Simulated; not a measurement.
# TiCH3 (doublet): one geometry, many settings

Aim: run TiCH3 (doublet) at one geometry under a spread of methods and options, and see what each costs and gives.

The runs use an electronic-structure code, Gaussian basis; the settings change from run to run.

26 further runs of the same task are left out: 9 that didn't finish, 17 set aside as unsound or not needed. Runs told in other sessions of the task aren't counted.

## 1. The geometry

The geometry is a PBE0/def2-TZVP stationary point (not a proven minimum).

5 atoms, charge 0, spin multiplicity 2.

Atoms are counted from 1 here; the program's logs count them from 0.

Bond lengths: Ti1–C2 2.062 Å, C2–H3 1.097 Å, C2–H4 1.096 Å, C2–H5 1.097 Å. Angles: Ti1–C2–H3 109.2°, Ti1–C2–H4 110.8°, Ti1–C2–H5 109.2°, H3–C2–H4 109.3°, H3–C2–H5 109.0°, H4–C2–H5 109.3°.

## 2. BCCD(T) on UHF/STO-3G

Contents of in.yaml:

```yaml
crystal:
  periodic: [false, false, false]
  atoms:
    - {symbol: Ti, position_ang: [0.000000, 0.000119, 0.510737]}
    - {symbol: C, position_ang: [0.000001, 0.001372, -1.551684]}
    - {symbol: H, position_ang: [-0.893080, -0.523764, -1.912121]}
    - {symbol: H, position_ang: [0.000017, 1.025571, -1.940604]}
    - {symbol: H, position_ang: [0.893066, -0.523791, -1.912120]}
basis:
  gaussian: {orbitals: STO-3G, fitting: {mean_field: def2-universal-jkfit}}
magnetization: {spin_polarized: true, initial_magnetization: 1}
correlation: {method: bccd_t, electrons: outside_noble_gas}
```

On the command line:

```console
> dft run in.yaml --threads 1 --pin off --events-out ev --progress --plain --max-ram 2393MiB
```

Log:

```text
Functional definition: HF
  name "HF"
  cite "Fock, Z. Phys. 61, 126 (1930) doi:10.1007/BF01340294"
  parent pbe
  exchange = exact_x
  correlation = 0
393 factors; integrals over basis functions are off by at most 1.1e-2 eV
mean field evaluation 1: about -23911.1791 eV, gradient 1.2e1 eV
mean field evaluation 2: about -23912.2262 eV, gradient 3.6e0 eV
mean field evaluation 4: about -23912.3975 eV, gradient 8.3e-1 eV
mean field evaluation 8: about -23912.5294 eV, gradient 4.6e-1 eV
mean field evaluation 16: about -23912.8390 eV, gradient 2.7e-6 eV
mean field evaluation 32: about -23912.4321 eV, gradient 6.7e-1 eV
mean field evaluation 64: about -23912.8516 eV, gradient 3.3e-1 eV
mean field evaluation 96: about -23911.1791 eV, gradient 1.2e1 eV
mean field evaluation 128: about -23912.8390 eV, gradient 2.6e-3 eV
mean field evaluation 160: about -23912.8503 eV, gradient 2.5e-1 eV
mean field evaluation 192: about -23912.8659 eV, gradient 1.1e-2 eV
mean field evaluation 224: about -23912.8639 eV, gradient 1.7e-1 eV
mean field evaluation 256: about -23912.8648 eV, gradient 1.6e-2 eV
mean field evaluation 288: about -23912.3881 eV, gradient 1.6e0 eV
mean field evaluation 320: about -23912.2105 eV, gradient 6.3e-1 eV
mean field evaluation 352: about -23910.0217 eV, gradient 7.6e0 eV
mean field evaluation 384: about -23912.8638 eV, gradient 9.0e-3 eV
mean field evaluation 416: about -23912.8652 eV, gradient 3.4e-2 eV
mean field evaluation 448: about -23912.4458 eV, gradient 1.7e0 eV
mean field evaluation 480: about -23909.6893 eV, gradient 3.0e0 eV
mean field evaluation 512: about -23908.4838 eV, gradient 5.5e0 eV
mean field evaluation 544: about -23910.2318 eV, gradient 3.8e-2 eV
mean field evaluation 576: about -23909.8610 eV, gradient 5.0e-1 eV
mean field evaluation 608: about -23910.2174 eV, gradient 4.1e-1 eV
mean field evaluation 640: about -23910.2436 eV, gradient 3.0e0 eV
mean field evaluation 672: about -23912.8154 eV, gradient 1.5e-1 eV
mean field evaluation 704: about -23912.8634 eV, gradient 9.5e-2 eV
mean field evaluation 736: about -23910.5689 eV, gradient 4.3e0 eV
mean field evaluation 768: about -23909.8926 eV, gradient 3.2e-2 eV
mean field evaluation 800: about -23909.9677 eV, gradient 3.0e-1 eV
mean field evaluation 832: about -23909.9322 eV, gradient 6.3e-1 eV
mean field evaluation 864: about -23910.1983 eV, gradient 2.4e-1 eV
mean field evaluation 896: about -23910.1357 eV, gradient 6.9e-1 eV
mean field evaluation 928: about -23910.0601 eV, gradient 2.8e0 eV
mean field evaluation 960: about -23910.2906 eV, gradient 2.7e-1 eV
mean field evaluation 992: about -23909.5936 eV, gradient 5.6e-1 eV
mean field evaluation 1024: about -23912.8517 eV, gradient 3.3e-6 eV
mean field -23912.86595660 eV, -878.7816151825 hartree, gradient 4.5e-9 eV, S^2 1.157090; 43 other end points of the search recorded, 0 dependent functions left out
determinant -23912.86595660 eV, -878.7816151825 hartree, with singles and doubles -23916.19644446 eV, -878.9040083537 hartree
determinant -23912.86497776 eV, -878.7815792105 hartree, with singles and doubles -23916.19533755 eV, -878.9039676756 hartree
determinant -23912.85167784 eV, -878.7810904476 hartree, with singles and doubles -23916.18096899 eV, -878.9034396408 hartree
determinant -23912.83899363 eV, -878.7806243115 hartree, with singles and doubles -23916.22288965 eV, -878.9049801967 hartree
determinant -23912.82339724 eV, -878.7800511546 hartree, with singles and doubles -23916.21396368 eV, -878.9046521733 hartree
determinant -23912.82296772 eV, -878.7800353701 hartree, with singles and doubles -23916.21421188 eV, -878.9046612943 hartree
determinant -23912.75702753 eV, -878.7776121127 hartree, with singles and doubles -23916.29643054 eV, -878.9076827745 hartree
determinant -23912.48460727 eV, -878.7676008530 hartree, with singles and doubles -23916.03948062 eV, -878.8982400388 hartree
determinant -23912.48391221 eV, -878.7675753102 hartree, with singles and doubles -23916.04087154 eV, -878.8982911545 hartree
determinant -23912.02836682 eV, -878.7508343256 hartree, with singles and doubles -23915.51228775 eV, -878.8788660582 hartree
determinant -23910.37076150 eV, -878.6899184538 hartree, with singles and doubles -23913.12235373 eV, -878.7910376033 hartree
determinant -23910.37074808 eV, -878.6899179607 hartree, with singles and doubles -23913.12681400 eV, -878.7912015150 hartree
determinant -23910.31722746 eV, -878.6879511142 hartree, with singles and doubles -23913.17725365 eV, -878.7930551379 hartree
determinant -23910.30125356 eV, -878.6873640840 hartree, with singles and doubles -23913.03471881 eV, -878.7878170793 hartree
determinant -23910.27933070 eV, -878.6865584338 hartree, with singles and doubles -23913.13881727 eV, -878.7916426270 hartree
determinant -23910.21361674 eV, -878.6841434903 hartree, with singles and doubles -23913.06380222 eV, -878.7888858748 hartree
determinant -23910.21252361 eV, -878.6841033186 hartree, with singles and doubles -23913.04573229 eV, -878.7882218170 hartree
determinant -23910.20617681 eV, -878.6838700778 hartree, with singles and doubles -23913.03860553 eV, -878.7879599134 hartree
determinant -23910.12112943 eV, -878.6807446445 hartree, with singles and doubles -23913.31129189 eV, -878.7979809526 hartree
determinant -23909.99099191 eV, -878.6759621785 hartree, with singles and doubles -23913.23617229 eV, -878.7952203579 hartree
determinant -23909.97529927 eV, -878.6753854847 hartree, with singles and doubles -23913.09703358 eV, -878.7901071046 hartree
determinant -23909.92361559 eV, -878.6734861448 hartree, with singles and doubles -23912.99302333 eV, -878.7862847985 hartree
determinant -23909.89756390 eV, -878.6725287625 hartree, with singles and doubles -23913.15260827 eV, -878.7921494368 hartree
determinant -23909.89278680 eV, -878.6723532075 hartree, with singles and doubles -23913.15379392 eV, -878.7921930088 hartree
determinant -23909.66747787 eV, -878.6640732569 hartree, with singles and doubles -23912.90042515 eV, -878.7828818781 hartree
determinant -23909.66645544 eV, -878.6640356835 hartree, with singles and doubles -23912.89937610 eV, -878.7828433263 hartree
determinant -23912.86595660 eV, -878.7816151825 hartree, with singles and doubles -23916.27798139 eV, -878.9070047808 hartree
determinant -23912.86497776 eV, -878.7815792105 hartree, with singles and doubles -23916.27731904 eV, -878.9069804397 hartree
determinant -23912.85167784 eV, -878.7810904476 hartree, with singles and doubles -23916.27134392 eV, -878.9067608580 hartree
determinant -23912.83899363 eV, -878.7806243115 hartree, with singles and doubles -23916.28601023 eV, -878.9072998349 hartree
determinant -23912.82339724 eV, -878.7800511546 hartree, with singles and doubles -23916.28145844 eV, -878.9071325597 hartree
determinant -23912.82296772 eV, -878.7800353701 hartree, with singles and doubles -23916.28174751 eV, -878.9071431831 hartree
determinant -23912.75702753 eV, -878.7776121127 hartree, with singles and doubles -23916.30958901 eV, -878.9081663393 hartree
determinant -23912.48460727 eV, -878.7676008530 hartree, with singles and doubles -23916.25769025 eV, -878.9062590949 hartree
determinant -23912.48391221 eV, -878.7675753102 hartree, with singles and doubles -23916.25705735 eV, -878.9062358363 hartree
mean field evaluation 1056: about -23912.7570 eV, gradient 2.6e-4 eV
10 core orbitals not correlated: weight in the atoms' cores, before any rotation towards them, 0.999 or more for the frozen orbitals, at most 0.000 for the correlated occupied ones
reference -23912.75702684 eV, -878.7776120876 hartree; 6, 5 occupied and 10, 11 virtual orbitals, 393 factors
second order -2.25172974 eV of doubles, -0.00000000 eV of singles
cycle   1  -2.90806733 eV  change   -6.6e-1 eV  update   9.4e-2
cycle   2  -3.40666293 eV  change   -5.0e-1 eV  update   5.7e-2
cycle   3  -3.48648980 eV  change   -8.0e-2 eV  update   3.1e-2
cycle   4  -3.52416879 eV  change   -3.8e-2 eV  update   1.8e-2
cycle   5  -3.53789192 eV  change   -1.4e-2 eV  update   9.8e-3
cycle   6  -3.53718851 eV  change    7.0e-4 eV  update   5.2e-3
cycle   7  -3.54254057 eV  change   -5.4e-3 eV  update   2.9e-3
cycle   8  -3.54243630 eV  change    1.0e-4 eV  update   1.6e-3
cycle   9  -3.54173076 eV  change    7.1e-4 eV  update   8.1e-4
cycle  10  -3.54269529 eV  change   -9.6e-4 eV  update   5.8e-4
cycle  11  -3.54265247 eV  change    4.3e-5 eV  update   5.0e-4
cycle  12  -3.54273773 eV  change   -8.5e-5 eV  update   4.6e-4
cycle  13  -3.54239079 eV  change    3.5e-4 eV  update   3.9e-4
cycle  14  -3.54267018 eV  change   -2.8e-4 eV  update   2.9e-4
cycle  15  -3.54250924 eV  change    1.6e-4 eV  update   1.7e-4
cycle  16  -3.54244032 eV  change    6.9e-5 eV  update   7.5e-5
cycle  17  -3.54248305 eV  change   -4.3e-5 eV  update   4.4e-5
cycle  18  -3.54252444 eV  change   -4.1e-5 eV  update   2.7e-5
cycle  19  -3.54254305 eV  change   -1.9e-5 eV  update   1.8e-5
cycle  20  -3.54254217 eV  change    8.8e-7 eV  update   1.0e-5
perturbative correction -0.04553294 eV, -0.0016733048 hartree
Total energy: -23916.34510195 eV, -878.9094714158 hartree
```

Wall time 16 s (1 thread of Arm Neoverse V2, shared host).

From the report: ⟨S²⟩ of the determinant 0.940 (pure doublet: 0.75); correlation -3.5881 eV; largest double amplitude 0.17.

## 3. CISDT/STO-3G

in.yaml, as its differences from that of step 2:

```diff
@@ -9,4 +9,4 @@
 basis:
-  gaussian: {orbitals: STO-3G, fitting: {mean_field: def2-universal-jkfit}}
-magnetization: {spin_polarized: true, initial_magnetization: 1}
-correlation: {method: bccd_t, electrons: outside_noble_gas}
+  gaussian: {orbitals: STO-3G}
+magnetization: {spin_polarized: false, initial_magnetization: 1}
+correlation: {active_space: {ras: {orbitals: [5, 1, 10], electrons: 11, max_holes: 3, max_particles: 3}, fixed_orbitals: true}}
```

Launched as before.

Log:

```text
Functional definition: HF
  name "HF"
  cite "Fock, Z. Phys. 61, 126 (1930) doi:10.1007/BF01340294"
  parent pbe
  exchange = exact_x
  correlation = 0
349 factors; integrals over basis functions are off by at most 1.4e-4 eV
mean field evaluation 1: about -23911.2452 eV, gradient 1.6e1 eV
mean field evaluation 2: about -23911.2929 eV, gradient 1.6e1 eV
mean field evaluation 4: about -23912.4046 eV, gradient 1.3e0 eV
mean field evaluation 8: about -23912.5027 eV, gradient 2.7e-1 eV
mean field evaluation 16: about -23912.6103 eV, gradient 2.5e-2 eV
mean field evaluation 32: about -23912.6097 eV, gradient 2.6e-5 eV
mean field evaluation 64: about -23912.6103 eV, gradient 1.4e-6 eV
mean field evaluation 96: about -23912.3436 eV, gradient 3.2e0 eV
mean field evaluation 128: about -23912.6097 eV, gradient 1.4e-6 eV
mean field evaluation 160: about -23912.4444 eV, gradient 3.1e-1 eV
mean field -23912.61034933 eV, -878.7722217886 hartree, gradient 2.7e-10 eV, S^2 0.750000; 15 other end points of the search recorded, 0 dependent functions left out
reference -23912.61034933 eV, -878.7722217886 hartree; 16, 15 occupied and 10, 11 virtual orbitals, 349 factors
state -23916.02454933 eV, -878.8976913244 hartree
Total energy: -23916.02454933 eV, -878.8976913244 hartree
```

Run time: 3.3 s. Hardware: 1 thread of Arm Neoverse V2, shared host.

From the report: 55,844 determinants.

## 4. CCSDT/6-31G

in.yaml, as its differences from that of step 3:

```diff
@@ -9,4 +9,5 @@
 basis:
-  gaussian: {orbitals: STO-3G}
+  gaussian: {orbitals: 6-31G}
 magnetization: {spin_polarized: false, initial_magnetization: 1}
-correlation: {active_space: {ras: {orbitals: [5, 1, 10], electrons: 11, max_holes: 3, max_particles: 3}, fixed_orbitals: true}}
+hamiltonian: {xc: {name: B3LYP}}
+correlation: {method: ccsdt, electrons: outside_noble_gas}
```

Launched as before.

Log:

```text
Functional definition: B3LYP
  name "B3LYP"
  cite "Stephens, Devlin, Chabalowski & Frisch, J. Phys. Chem. 98, 11623 (1994) doi:10.1021/j100096a001"
  cite "Becke, Phys. Rev. A 38, 3098 (1988) doi:10.1103/PhysRevA.38.3098"
  cite "Lee, Yang & Parr, Phys. Rev. B 37, 785 (1988) doi:10.1103/PhysRevB.37.785"
  cite "Vosko, Wilk & Nusair, Can. J. Phys. 58, 1200 (1980) doi:10.1139/p80-159"
  parameter a0 = 0.2
  parameter ax = 0.72
  parameter ac = 0.81
  exchange = (1 - a0 - ax)*slater_x + ax*b88_x + a0*exact_x
  correlation = (1 - ac)*vwn_rpa_c + ac*lyp_c
990 factors; integrals over basis functions are off by at most 1.9e-7 eV
mean field evaluation 1: about -24189.1683 eV, gradient 5.0e1 eV
mean field evaluation 2: about -24189.2513 eV, gradient 5.0e1 eV
mean field evaluation 4: about -24193.6513 eV, gradient 2.4e1 eV
mean field evaluation 8: about -24196.3672 eV, gradient 1.1e0 eV
mean field evaluation 16: about -24196.4493 eV, gradient 1.3e-1 eV
mean field evaluation 32: about -24196.4508 eV, gradient 2.1e-5 eV
mean field evaluation 64: about -24196.4509 eV, gradient 5.1e-4 eV
mean field evaluation 96: about -24196.4508 eV, gradient 1.3e-3 eV
mean field evaluation 128: about -24196.3758 eV, gradient 1.4e0 eV
mean field evaluation 160: about -24177.9707 eV, gradient 2.7e1 eV
mean field -24196.45085963 eV, -889.2031681478 hartree, gradient 1.8e-10 eV, S^2 0.750000; 7 other end points of the search recorded, 0 dependent functions left out
mean field evaluation 192: about -24160.8811 eV, gradient 1.6e-3 eV
unrestricted determinant -24160.88120348 eV, -887.8960073944 hartree, S^2 1.5898
10 core orbitals not correlated: weight in the atoms' cores, before any rotation towards them, 0.999 or more for the frozen orbitals, at most 0.001 for the correlated occupied ones
reference -24159.63684337 eV, -887.8502780039 hartree; 6, 5 occupied and 28, 29 virtual orbitals, 990 factors
second order -4.29273832 eV of doubles, -0.30046140 eV of singles
cycle   1  -4.85970956 eV  change   -2.9e-1 eV  update   1.1e-1
cycle   2  -5.21536095 eV  change   -3.6e-1 eV  update   6.9e-2
cycle   3  -5.52139823 eV  change   -3.1e-1 eV  update   4.4e-2
cycle   4  -5.52215589 eV  change   -7.6e-4 eV  update   2.2e-2
cycle   5  -5.53143916 eV  change   -9.3e-3 eV  update   1.7e-2
cycle   6  -5.55555357 eV  change   -2.4e-2 eV  update   1.1e-2
cycle   7  -5.56751315 eV  change   -1.2e-2 eV  update   7.8e-3
cycle   8  -5.56824582 eV  change   -7.3e-4 eV  update   4.9e-3
cycle   9  -5.57098435 eV  change   -2.7e-3 eV  update   4.1e-3
cycle  10  -5.57162177 eV  change   -6.4e-4 eV  update   3.6e-3
cycle  11  -5.57283224 eV  change   -1.2e-3 eV  update   3.2e-3
cycle  12  -5.57633652 eV  change   -3.5e-3 eV  update   2.8e-3
cycle  13  -5.57981593 eV  change   -3.5e-3 eV  update   2.1e-3
cycle  14  -5.58248691 eV  change   -2.7e-3 eV  update   1.4e-3
cycle  15  -5.58422916 eV  change   -1.7e-3 eV  update   8.8e-4
cycle  16  -5.58422922 eV  change   -6.3e-8 eV  update   6.5e-4
cycle  17  -5.58438451 eV  change   -1.6e-4 eV  update   4.8e-4
cycle  18  -5.58447693 eV  change   -9.2e-5 eV  update   3.4e-4
cycle  19  -5.58457720 eV  change   -1.0e-4 eV  update   2.6e-4
cycle  20  -5.58484623 eV  change   -2.7e-4 eV  update   1.9e-4
cycle  21  -5.58498591 eV  change   -1.4e-4 eV  update   1.4e-4
cycle  22  -5.58499493 eV  change   -9.0e-6 eV  update   1.1e-4
cycle  23  -5.58496421 eV  change    3.1e-5 eV  update   8.7e-5
cycle  24  -5.58492812 eV  change    3.6e-5 eV  update   7.3e-5
cycle  25  -5.58492088 eV  change    7.2e-6 eV  update   6.3e-5
cycle  26  -5.58495385 eV  change   -3.3e-5 eV  update   5.6e-5
cycle  27  -5.58496717 eV  change   -1.3e-5 eV  update   5.0e-5
cycle  28  -5.58499072 eV  change   -2.4e-5 eV  update   4.4e-5
cycle  29  -5.58499878 eV  change   -8.1e-6 eV  update   3.7e-5
cycle  30  -5.58499416 eV  change    4.6e-6 eV  update   3.2e-5
cycle  31  -5.58500751 eV  change   -1.3e-5 eV  update   2.8e-5
cycle  32  -5.58502752 eV  change   -2.0e-5 eV  update   2.5e-5
cycle  33  -5.58504920 eV  change   -2.2e-5 eV  update   2.1e-5
cycle  34  -5.58506090 eV  change   -1.2e-5 eV  update   1.7e-5
cycle  35  -5.58506241 eV  change   -1.5e-6 eV  update   1.4e-5
cycle  36  -5.58505694 eV  change    5.5e-6 eV  update   1.2e-5
cycle  37  -5.58505861 eV  change   -1.7e-6 eV  update   1.0e-5
cycle  38  -5.58505793 eV  change    6.8e-7 eV  update   9.2e-6
cycle  39  -5.58505895 eV  change   -1.0e-6 eV  update   8.2e-6
cycle  40  -5.58505942 eV  change   -4.7e-7 eV  update   7.3e-6
cycle  41  -5.58505694 eV  change    2.5e-6 eV  update   6.6e-6
cycle  42  -5.58505426 eV  change    2.7e-6 eV  update   6.0e-6
cycle  43  -5.58505090 eV  change    3.4e-6 eV  update   5.4e-6
cycle  44  -5.58504973 eV  change    1.2e-6 eV  update   4.9e-6
cycle  45  -5.58504912 eV  change    6.0e-7 eV  update   4.4e-6
cycle  46  -5.58504960 eV  change   -4.8e-7 eV  update   4.0e-6
cycle  47  -5.58504828 eV  change    1.3e-6 eV  update   3.7e-6
cycle  48  -5.58504806 eV  change    2.2e-7 eV  update   3.4e-6
cycle  49  -5.58504723 eV  change    8.3e-7 eV  update   3.0e-6
cycle  50  -5.58504778 eV  change   -5.5e-7 eV  update   2.7e-6
cycle  51  -5.58504926 eV  change   -1.5e-6 eV  update   2.4e-6
cycle  52  -5.58505014 eV  change   -8.8e-7 eV  update   2.1e-6
cycle  53  -5.58505133 eV  change   -1.2e-6 eV  update   1.8e-6
cycle  54  -5.58505152 eV  change   -1.9e-7 eV  update   1.6e-6
cycle  55  -5.58505175 eV  change   -2.3e-7 eV  update   1.3e-6
Total energy: -24165.22189512 eV, -888.0555248700 hartree
```

It took 72 s on 1 thread of Arm Neoverse V2, shared host.

From the report: correlation -5.5851 eV; T1 0.045; largest double amplitude 0.15. The orbitals are Kohn-Sham ones, so correlation energy and T1 don't compare with those on Hartree-Fock orbitals.

[end of part 1 of 2]
